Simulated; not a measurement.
# GaIr: response properties

Aim: for GaIr, find the equilibrium cell, relax to small forces and stress, compute the phonons at Γ and, if it has a gap, its response to an electric field and compute the elastic constants.

Computed with an electronic-structure code (DFT LDA, scalar-relativistic, plane waves, PAW, unless a step's input says otherwise).

## 1. Starting point

Symmetry: Pm-3m, No. 221, cubic system. The conventional cell has a = 3.004 Å, b = 3.004 Å, c = 3.004 Å, α = 90.00°, β = 90.00°, γ = 90.00°. Ga (site symmetry m-3m) is surrounded by 8 Ir at 2.60 Å. Ir (site symmetry m-3m) is surrounded by 8 Ga at 2.60 Å.

Coordinates:

```cif
data_structure
_symmetry_space_group_name_H-M 'P 1'
_symmetry_Int_Tables_number 1
_cell_length_a 3.0040
_cell_length_b 3.0040
_cell_length_c 3.0040
_cell_angle_alpha 90.000
_cell_angle_beta 90.000
_cell_angle_gamma 90.000
_cell_volume 27.11
loop_
_atom_site_label
_atom_site_type_symbol
_atom_site_fract_x
_atom_site_fract_y
_atom_site_fract_z
_atom_site_occupancy
Ga1 Ga 0.00000 0.00000 0.00000 1
Ir1 Ir 0.50000 0.50000 0.50000 1
```

The structure comes from the Crystallography Open Database.

## 2. Probe: one point at the start

Contents of input.yaml:

```yaml
crystal:
  lattice:
    - [3.004, 0.0, 0.0]
    - [0.0, 3.004, 0.0]
    - [0.0, 0.0, 3.004]
  atoms:
    - { symbol: Ga, position: [0.0, 0.0, 0.0] }
    - { symbol: Ir, position: [0.5, 0.5, 0.5] }
basis:
  ecutwfc: 420
kpoints:
  mp_grid: { grid: [6, 6, 6] }
hamiltonian:
  xc: lda
scf:
  occupations: { method: gaussian, width: 0.1 }
output:
  forces: true
  stress: true
  eigenvalues: true
```

Started as:

```sh
$ dft run input.yaml --threads 1 --pin off --max-ram 2560MiB --backend cpu --events-out ev --progress --plain --runs-dir out
```

The program printed (excerpt; [...] marks lines left out):

```text
Warning: RAYON_NUM_THREADS=1 ignored (pool sized by the plan → 1); use --threads N
[...]
Pseudopotentials: kind: paw
Pseudopotential: Ga, paw, valence charge 13, recommended cutoff 420 eV (normal), Ga.paw
Pseudopotential: Ir, paw, valence charge 17, recommended cutoff 420 eV (normal), Ir.paw
Functional definition: SPW92
[...]
Crystal: 2 atoms, lattice volume = 27.108 Å³
Basis set: ecut = 420 eV, 515 PW (Γ)
Bands: 19, of which v1, the nominal top of the filled ones, is band 15 counted from 1 (14 counted from 0)
Symmetry: 48 space group operations
Space group: Pm-3m (ITA 221), of the structure as read, at distance tolerance 3.0e-5 Å
k-points: 20 of 216
[...]
SCF iter   1: F=—  HF=-15371.178147 eV  |F-HF|=—  |Δ(HF+E_count)|=         —  Δρ=9.71e-3  dr2=1.52e-2  ethr=1.77e-3  ⟨swp⟩=4.4  Hψ=1569  notcnv=0
[...]
SCF iter   6: F=-15371.173748 eV  HF=-15371.173748 eV  |F-HF|=6.59e-9  |Δ(HF+E_count)|=   5.88e-8  Δρ=8.98e-6  dr2=7.78e-9  ethr=3.33e-10  ⟨swp⟩=5.2  Hψ=1684  notcnv=0
[...]
SCF converged after 6 iterations
Free energy (F): -15371.173748 eV
[...]
E sigma→0 (E₀):  -15371.172105 eV
Entropy (-TS):   -0.003286 eV (-1.643 meV/atom)
Fermi energy:    20.787715 eV
[...]
--- Forces (eV/Å), atoms counted from 1 ---
  atom   1  Ga    -0.00000000    -0.00000000     0.00000000
  atom   2  Ir     0.00000000    -0.00000000     0.00000000
[...]
--- Stress (GPa, compression-positive) ---
       -1.420107       0.000000      -0.000000
        0.000000      -1.420107       0.000000
       -0.000000       0.000000      -1.420107
  P = ⅓ Tr σ = -1.4201 GPa (-14.201 kbar)
--- Band table (eV; the first three rows and the last of 20) ---
  k-point 0: bands = ["-71.8656", "-28.6612", "-28.6612", "-28.6612", "5.0348", "5.0348", "5.2983", "5.2983", "5.2983", "7.7025", "15.4899", "15.4899", "19.2879", "19.2879", "19.2879", "24.5209", "24.5209", "24.5209", "30.0449"]
[...]
```

Run time: 0.54 s. Hardware: 1 thread of an x86-64 CPU, shared host; peak memory 0.3 GiB.

From the probe: pressure -1.4 GPa, largest force 0.00 eV/Å, gap on this mesh none (metal). By this gap the next run takes a mesh of 14×14×14.

## 3. Relaxing cell and atoms

input.yaml, as its differences from that of step 2:

```diff
@@ -11,3 +11,3 @@
 kpoints:
-  mp_grid: { grid: [6, 6, 6] }
+  mp_grid: { grid: [14, 14, 14] }
 hamiltonian:
@@ -20 +20,6 @@
   eigenvalues: true
+relax:
+  adjacent_minimum: "off"
+  f_tol: 0.005
+  max_steps: 80
+  cell: { stress_tol: 0.05 }
```

Started as:

```sh
$ dft run input.yaml --threads 1 --pin off --max-ram 2560MiB --backend cpu --events-out ev --progress --plain --runs-dir out
```

The program printed (excerpt; [...] marks lines left out):

```text
Warning: RAYON_NUM_THREADS=1 ignored (pool sized by the plan → 1); use --threads N
[...]
[... 4 set-up lines as earlier in the session ...]
[...]
Crystal: 2 atoms, lattice volume = 27.108 Å³
Basis set: ecut = 420 eV, 515 PW (Γ)
Bands: 19, of which v1, the nominal top of the filled ones, is band 15 counted from 1 (14 counted from 0)
[... 2 set-up lines as earlier in the session ...]
k-points: 120 of 2744
[...]
SCF iter   1: F=—  HF=-15371.180989 eV  |F-HF|=—  |Δ(HF+E_count)|=         —  Δρ=9.60e-3  dr2=1.51e-2  ethr=1.77e-3  ⟨swp⟩=4.6  Hψ=9330  notcnv=0
[...]
       -0.009901      -0.000000      -0.000000
       -0.000000      -0.009901       0.000000
       -0.000000       0.000000      -0.009901
  P = ⅓ Tr σ = -0.0099 GPa (-0.099 kbar)
--- Band table (eV; the first three rows and the last of 120) ---
  k-point 0: bands = ["-71.7249", "-28.5206", "-28.5206", "-28.5206", "5.1618", "5.1618", "5.4306", "5.4306", "5.4306", "7.7946", "15.6072", "15.6072", "19.4384", "19.4384", "19.4384", "24.6831", "24.6831", "24.6831", "30.2884"]
[...]
--- Relaxed structure (3 steps of the walk, 3 accepted, 1 SCFs on fresh bases) ---
  F+E_penalty+E_count = -15371.17774806 eV   max|allowed force component| = 3.073e-30 eV/Å   (the final SCF, on the basis selected at the relaxed cell)
  cell:  # Å, volume = 26.9440 Å³
    - [2.9979262637304864, -3.5308715647099327e-34, 8.024708101613482e-35]
    - [-3.5308715647099327e-34, 2.9979262637304864, -1.4444474582904269e-34]
    - [8.024708101613482e-35, -1.4444474582904269e-34, 2.9979262637304864]
  atoms:
    - { symbol: Ga, position: [3.339176140799638e-37, 4.1739701760375097e-38, -4.1739701759995476e-38] }
    - { symbol: Ir, position: [0.5, 0.5, 0.5] }
```

Run time: 7.7 s. Hardware: 1 thread of an x86-64 CPU, shared host; peak memory 0.38 GiB.

Step by step:

| step | E - E(step 1) (eV/cell) | largest force component (eV/Å) | pressure (GPa) | volume (Å³) |
| --- | --- | --- | --- | --- |
| 1 | 0.0000 | 0.0000 | -1.56 | 27.11 |
| 2 | -0.0006 | 0.0000 | 0.95 | 26.85 |
| 3 | -0.0009 | 0.0000 | -0.01 | 26.94 |
| 4 | -0.0008 | 0.0000 | -0.01 | 26.94 |

Step 1 is the start. Step 4 repeats the geometry before it on a plane-wave basis chosen anew for that cell, so its energy need not be comparable with the rows above.

|  | before | after | change |
| --- | --- | --- | --- |
| a (Å) | 3.004 | 2.998 | -0.2 % |
| b (Å) | 3.004 | 2.998 | -0.2 % |
| c (Å) | 3.004 | 2.998 | -0.2 % |
| volume (Å³/atom) | 13.55 | 13.47 | -0.6 % |
| shortest distance (Å) | 2.602 | 2.596 | -0.2 % |
| space group (0.01 Å) | Pm-3m | Pm-3m | same |

Forces and stress were held to the start's 48 operations: a distortion of lower symmetry was not tested.

## 4. Tight relaxation for the response runs, with the smearing for a metal

Response runs need a geometry at rest under their own mesh and occupations; hence this stricter relaxation.

Contents of input.yaml:

```yaml
crystal:
  lattice:
    - [2.9979262637, 0.0, 0.0]
    - [0.0, 2.9979262637, 0.0]
    - [0.0, 0.0, 2.9979262637]
  atoms:
    - { symbol: Ga, position: [0.0, 0.0, 0.0] }
    - { symbol: Ir, position: [0.5, 0.5, 0.5] }
basis:
  ecutwfc: 420
kpoints:
  mp_grid: { grid: [14, 14, 14] }
hamiltonian:
  xc: lda
scf:
  occupations: { method: fermi_dirac, width: 0.15 }
output:
  forces: true
  stress: true
  eigenvalues: true
relax:
  adjacent_minimum: "off"
  f_tol: 0.001
  max_steps: 60
  cell: { stress_tol: 0.01 }
```

Started as:

```sh
$ dft run input.yaml --threads 1 --pin off --max-ram 2560MiB --backend cpu --events-out ev --progress --plain --runs-dir out
```

The program printed (excerpt; [...] marks lines left out):

```text
Warning: RAYON_NUM_THREADS=1 ignored (pool sized by the plan → 1); use --threads N
[...]
[... 4 set-up lines as earlier in the session ...]
[...]
Crystal: 2 atoms, lattice volume = 26.944 Å³
Basis set: ecut = 420 eV, 515 PW (Γ)
Bands: 19, of which v1, the nominal top of the filled ones, is band 15 counted from 1 (14 counted from 0)
[... 2 set-up lines as earlier in the session ...]
k-points: 120 of 2744
[...]
SCF iter   1: F=—  HF=-15371.204476 eV  |F-HF|=—  |Δ(HF+E_count)|=         —  Δρ=9.50e-3  dr2=1.41e-2  ethr=1.77e-3  ⟨swp⟩=4.6  Hψ=9233  notcnv=0
[...]
--- Stress (GPa, compression-positive) ---
       -0.000235       0.000000      -0.000000
        0.000000      -0.000235       0.000000
        0.000000       0.000000      -0.000235
  P = ⅓ Tr σ = -0.0002 GPa (-0.002 kbar)
--- Band table (eV; the first three rows and the last of 120) ---
  k-point 0: bands = ["-71.7397", "-28.5359", "-28.5359", "-28.5359", "5.1373", "5.1373", "5.4052", "5.4052", "5.4052", "7.7797", "15.5930", "15.5930", "19.4188", "19.4188", "19.4188", "24.6569", "24.6569", "24.6569", "30.2506"]
[...]
--- Relaxed structure (3 steps of the walk, 3 accepted, 1 SCFs on fresh bases) ---
  F+E_penalty+E_count = -15371.20067979 eV   max|allowed force component| = 1.085e-30 eV/Å   (the final SCF, on the basis selected at the relaxed cell)
  cell:  # Å, volume = 26.9695 Å³
    - [2.9988707210219503, -6.419766481290786e-35, 0.0]
    - [-6.419766481290786e-35, 2.9988707210219503, 0.0]
    - [0.0, 0.0, 2.9988707210219503]
  atoms:
    - { symbol: Ga, position: [-6.69188248457372e-37, 3.032259250817379e-37, -2.0912132765139243e-38] }
    - { symbol: Ir, position: [0.5, 0.5, 0.5] }
```

Run time: 7.9 s. Hardware: 1 thread of an x86-64 CPU, shared host; peak memory 0.38 GiB.

Relaxation path:

```
step  E - E(step 1) (eV/cell)  largest force component (eV/Å)  pressure (GPa)  volume (Å³)
   1                   0.0000                          0.0000            0.24        26.94
   2                   0.0000                          0.0000           -0.14        26.98
   3                   0.0000                          0.0000            0.00        26.97
   4                   0.0000                          0.0000            0.00        26.97
```

Step 1 is the start. Step 4 repeats the geometry before it on a plane-wave basis chosen anew for that cell, so its energy need not be comparable with the rows above.

|  | before | after | change |
| --- | --- | --- | --- |
| a (Å) | 2.998 | 2.999 | 0.0 % |
| b (Å) | 2.998 | 2.999 | 0.0 % |
| c (Å) | 2.998 | 2.999 | 0.0 % |
| volume (Å³/atom) | 13.47 | 13.48 | +0.1 % |
| shortest distance (Å) | 2.596 | 2.597 | 0.0 % |
| space group (0.01 Å) | Pm-3m | Pm-3m | same |

Forces and stress were held to the start's 48 operations: a distortion of lower symmetry was not tested.

## 5. Zone-centre modes

Contents of input.yaml:

```yaml
crystal:
  lattice:
    - [2.998870721, 0.0, 0.0]
    - [0.0, 2.998870721, 0.0]
    - [0.0, 0.0, 2.998870721]
  atoms:
    - { symbol: Ga, position: [0.0, 0.0, 0.0] }
    - { symbol: Ir, position: [0.5, 0.5, 0.5] }
basis:
  ecutwfc: 420
kpoints:
  mp_grid: { grid: [14, 14, 14] }
hamiltonian:
  xc: lda
scf:
  occupations: { method: fermi_dirac, width: 0.15 }
output:
  eigenvalues: true
phonons:
  method: dfpt
  eigenvectors: true
```

Started as:

```sh
$ dft run input.yaml --threads 1 --pin off --max-ram 2560MiB --backend cpu --events-out ev --progress --plain --runs-dir out
```

The program printed:

```text
Warning: RAYON_NUM_THREADS=1 ignored (pool sized by the plan → 1); use --threads N
Engine: dft, x86_64-unknown-linux-gnu
[... 4 set-up lines as earlier in the session ...]
  exchange = slater_x
  correlation = pw_c
Crystal: 2 atoms, lattice volume = 26.970 Å³
Basis set: ecut = 420 eV, 515 PW (Γ), exchange–correlation on 48×48×48 points (8 copies of the dense FFT grid, shifted against one another)
Bands: 19, of which v1, the nominal top of the filled ones, is band 15 counted from 1 (14 counted from 0)
[... 1 set-up line as earlier in the session ...]
k-points: 288 of 2744 (irreducible under 8 space group operations, time reversal used)
Non-local potential: Ga, projectors of the file, l = 0: 2, l = 1: 2, l = 2: 3, l = 3: 1
Non-local potential: Ir, projectors of the file, l = 0: 3, l = 1: 2, l = 2: 2, l = 3: 1
PAW form: soft (Blöchl's): semilocal exchange-correlation on the pseudo side does not see the compensation charge
PAW frozen core: Ga, regenerated for the run's functional, and the local potential with it (the file was generated under x = pbe(κ = 0.804, μ = 0.2195149727645171), c = pbe(β = 0.06672455060314922))
PAW frozen core: Ir, regenerated for the run's functional, and the local potential with it (the file was generated under x = pbe(κ = 0.804, μ = 0.2195149727645171), c = pbe(β = 0.06672455060314922))
PAW one-centre angular grid: Ga, 590 points (default); XC on 64 Gauss nodes
PAW one-centre angular grid: Ir, 590 points (default); XC on 64 Gauss nodes
Initial density: superposition of atomic densities (neutral atoms: chi_scale 0, normalization atom), corrected by the library's trained network
Initial wavefunctions: pseudopotential atomic-orbital guess
Functional: x = slater, c = lda
SCF iter   1: F=—  HF=-15371.204495 eV  |F-HF|=—  |Δ(HF+E_count)|=         —  Δρ=9.49e-3  dr2=1.41e-2  ethr=1.77e-3  ⟨swp⟩=4.6  Hψ=22113  notcnv=0
preconditioner: auto → none  [metal: Δε(μ)=0.021 eV  Ē_g=14.628 eV  σ=0.150 eV  W_gap=0.04  n_scr=6 (ndim 8)  ℏωp=33.5 eV  f_vac=0.000  D(μ)=0.63/eV (n_scr^D=0)  sad-step TF]
SCF iter   2: F=—  HF=-15371.202555 eV  |F-HF|=—  |Δ(HF+E_count)|=   1.94e-3  Δρ=5.29e-3  dr2=7.01e-3  ethr=4.71e-5  ⟨swp⟩=2.1  Hψ=10427  notcnv=0
SCF iter   3: F=—  HF=-15371.201173 eV  |F-HF|=—  |Δ(HF+E_count)|=   1.38e-3  Δρ=2.26e-3  dr2=5.86e-4  ethr=2.34e-5  ⟨swp⟩=2.0  Hψ=8323  notcnv=0
SCF iter   4: F=—  HF=-15371.200679 eV  |F-HF|=—  |Δ(HF+E_count)|=   4.94e-4  Δρ=2.55e-4  dr2=5.31e-6  ethr=1.95e-6  ⟨swp⟩=2.0  Hψ=7664  notcnv=0
SCF iter   5: F=—  HF=-15371.200678 eV  |F-HF|=—  |Δ(HF+E_count)|=   1.13e-6  Δρ=3.64e-5  dr2=1.40e-7  ethr=1.77e-8  ⟨swp⟩=2.5  Hψ=8956  notcnv=0
SCF iter   6: F=—  HF=-15371.200680 eV  |F-HF|=—  |Δ(HF+E_count)|=   2.08e-6  Δρ=3.96e-6  dr2=2.74e-9  ethr=4.68e-10  ⟨swp⟩=2.3  Hψ=9902  notcnv=0
SCF iter   7: F=—  HF=-15371.200680 eV  |F-HF|=—  |Δ(HF+E_count)|=  5.58e-10  Δρ=7.27e-7  dr2=5.23e-11  ethr=9.14e-12  ⟨swp⟩=2.7  Hψ=9583  notcnv=0
SCF iter   8: F=-15371.200680 eV  HF=-15371.200680 eV  |F-HF|=0.00e0  |Δ(HF+E_count)|=  4.18e-11  Δρ=3.91e-8  dr2=1.08e-13  ethr=1.00e-12  ⟨swp⟩=5.0  Hψ=23549  notcnv=0
the search or the solves at the SCF's close seem to have found levels that the self-consistency loop had missed (the run counts 2). By its estimate they hold under 1e-12 electrons; where the run keeps them, the occupations were computed again with them
SCF 1 converged in 8 iterations: F = -15371.200680 eV  dr2 = 1.08e-13
DFPT response loops at Γ: preconditioner auto → Kerker (q_TF=auto, 2.777 Å⁻¹) (partly filled bands, converged f_vac=0.000); β = 1.00, the filter's whole step (`scf.mixing.beta` (0.50) is not read by the response loops under this deck's `scf.mixing.preconditioner`; to damp them name `kerker` or `kerker_dos`, under which they read `scf.mixing.beta`, and type it under 1.00, their step now; both keys bind the ground state too); Broyden in place of MSR1
SCF converged after 8 iterations
Free energy (F): -15371.200680 eV
Harris-Foulkes:  -15371.200680 eV  (|F-HF|=0.00e0)
Internal energy: -15371.149987 eV  (E = F + TS)
E sigma→0 (E₀):  -15371.175333 eV
Entropy (-TS):   -0.050693 eV (-25.347 meV/atom)
Fermi energy:    20.818277 eV
--- Per-component energies (eV) ---
  E_band       = -67.449678
  E_kinetic    = 746.057348
  E_local      = -2597.886213  (includes V_loc(G=0)·N_el)
  E_nonlocal   = 508.869089
  E_hartree    = 1146.629312
  E_xc         = -337.329511
  E_vxc        = -361.307048  (∫ρ·V_xc dr)
  E_paw        = -10868.781954  (= ΣΔE_a)
  E_vpaw       = -656.441421  (= ΣTr[D̂ρ^β])
  E_aug_tail   = -0.000067  (compensation charges beyond the density's cutoff)
  E_ewald      = -3970.848072
  E_core_change = 2.140082  (= ΣΔE_core)
  E_smearing   = -0.050693  (= −TS)
  E_closure    = -0.000000  (closes the sum)
  Σ components = -15371.200680   (vs F -15371.200680, Δ=0.00e0)
--- Band table (eV; the first three rows and the last of 288) ---
  k-point 0: bands = ["-71.7397", "-28.5359", "-28.5359", "-28.5359", "5.1373", "5.1373", "5.4052", "5.4052", "5.4052", "7.7797", "15.5930", "15.5930", "19.4188", "19.4188", "19.4188", "24.6569", "24.6569", "24.6569", "30.2506"]
  k-point 1: bands = ["-71.7394", "-28.5437", "-28.5353", "-28.5353", "5.1409", "5.1501", "5.4027", "5.4027", "5.4068", "7.8840", "15.6080", "15.6224", "19.2436", "19.2436", "19.4210", "24.0823", "24.9335", "24.9335", "30.6964"]
  k-point 2: bands = ["-71.7386", "-28.5657", "-28.5335", "-28.5335", "5.1507", "5.1857", "5.3956", "5.3956", "5.4113", "8.1937", "15.6506", "15.6706", "18.8181", "18.8181", "19.4273", "22.9043", "25.6645", "25.6645", "31.3484"]
  k-point 287: bands = ["-71.7235", "-28.6593", "-28.6593", "-28.6593", "5.2504", "5.2504", "5.2504", "5.5724", "5.5724", "14.0538", "14.0538", "14.0538", "19.0510", "20.8168", "20.8168", "24.4309", "24.4309", "24.4309", "27.2765"]
--- Phonons (Γ-DFPT): 2 representative perturbations + reference, on 288 of 2744 k-points (Σ response iterations 6) ---
  k mesh reduced under 8 symmetry operations, with k and −k counted as one. Each operation leaves every solved perturbation unchanged. A smaller set is not used because it would not reduce the number of displacements times k-points to solve
  ASR residual: 7.956e-4 → 0.000e0 eV/Å²; symmetrization residual: 4.671e-6 eV/Å²
  ASR residual per site (eV/Å²): 3.11e-5 7.96e-4
  Γ frequencies (cm⁻¹): 0.00 0.00 0.00 180.78 180.78 180.78
  non-analytic LO–TO correction: not included (Born effective charges unavailable; polar crystals: no LO–TO splitting at Γ)
```

It took 20 s on 1 thread of an x86-64 CPU, shared host; peak memory 0.75 GiB.

The optical modes at Γ, the three translations left out (i: imaginary):

```tsv
cm⁻¹	modes
181	3
```

Displacements in the lowest optical mode (181 cm⁻¹), eigenvector over the root of the mass, scaled so that the longest move is 1. It is one member of a degenerate level, so its direction within the level is arbitrary.

```tsv
atom	x	y	z
Ga1	0.00	-0.01	-1.00
Ir2	0.00	0.00	0.36
```

(Continued in part 2 of 2.)
